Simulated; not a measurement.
# Ga3Pt5: one candidate structure, part 4 of 4

Aim: relax Ga3Pt5 from this start, structure reported for this formula (Cmmm, No. 65), and see where it ends.

DFT PBE, scalar-relativistic, plane waves, PAW.

## (5) Changing settings: accuracy medium, ecutwfc left out

Input file input.yaml:

```yaml
crystal:
  lattice:
    - [3.77901843, -4.049766832, 0.0]
    - [3.77901843, 4.049766832, 0.0]
    - [0.0, 0.0, 3.997619963]
  atoms:
    - { symbol: Ga, position: [0.7133143282, 0.2866856718, 0.5] }
    - { symbol: Ga, position: [0.2866856718, 0.7133143282, 0.5] }
    - { symbol: Ga, position: [0.0, 0.0, 0.0] }
    - { symbol: Pt, position: [0.0, 0.5, 0.0] }
    - { symbol: Pt, position: [0.5, 0.0, 0.0] }
    - { symbol: Pt, position: [0.5, 0.5, 0.0] }
    - { symbol: Pt, position: [0.2073427734, 0.2073427734, 0.5] }
    - { symbol: Pt, position: [0.7926572266, 0.7926572266, 0.5] }
kpoints:
  mp_grid: { grid: [8, 8, 10] }
hamiltonian:
  xc: pbe
scf:
  occupations: { method: gaussian, width: 0.1 }
output:
  forces: true
  eigenvalues: true
  stress: true
accuracy: medium
```

Run with:

```sh
> dft run input.yaml --threads 1 --pin off --max-ram 2560MiB --backend cpu --events-out ev --progress --plain --runs-dir out
```

The log of the run, cut to the lines that bear on the results:

```text
Warning: RAYON_NUM_THREADS=1 ignored (pool sized by the plan → 1); use --threads N
[...]
Pseudopotentials: kind: paw
Pseudopotential: Ga, paw, valence charge 13, recommended cutoff 420 eV (normal), Ga.paw
Pseudopotential: Pt, paw, valence charge 18, recommended cutoff 420 eV (normal), Pt.paw
Functional definition: PBE
[...]
Crystal: 8 atoms, lattice volume = 122.360 Å³
[...]
  atom   5  Pt    -0.00000000     0.00000000     0.00000000
  atom   6  Pt     0.00000000     0.00000000     0.00000000
  atom   7  Pt     0.00277869    -0.00000000    -0.00000000
  atom   8  Pt    -0.00277869     0.00000000     0.00000000
[...]
--- Stress (GPa, compression-positive) ---
        0.034225       0.000000       0.000000
        0.000000      -0.012035      -0.000000
        0.000000      -0.000000       0.032653
  P = ⅓ Tr σ = 0.0183 GPa (0.183 kbar)
--- Band table (eV; the first three rows and the last of 126) ---
[...]
```

Run time: 79 s. Hardware: 1 thread of Arm Neoverse V1, shared host; peak memory 0.96 GiB.

```tsv
run	ending	energy change	pressure (GPa)	gap (eV)	force (eV/Å)	cycles	time
step 4	converged	0	0.0	0.00	0.00	-	8.4 min
variant	converged	0.0 meV/atom	0.0	0.00	0.00	7	79 s
```

The changed input (accuracy level) leaves the energy the same to the digits printed.

## (6) Results

What follows sums up all 4 parts. Changes of volume or cell count from the first structure of part 1.

Formation energies count from the elements, computed with the same settings in runs not shown here.

| quantity | value |
| --- | --- |
| cell (conventional) | a = 7.558 Å, b = 8.100 Å, c = 3.998 Å, α = 90.00°, β = 90.00°, γ = 90.00° |
| space group | Cmmm (No. 65) |
| volume | 15.30 Å³/atom |
| gap on the mesh | none (metal) |
| formation energy from the elements | -0.544 eV/atom |

The space group stayed Cmmm, and from the first guess the volume went from 14.74 to 15.30 Å³/atom. With -0.54 eV/atom it lies under the elements, which doesn't yet make it stable against other compounds of them. Spin-orbit coupling is left out for Pt.
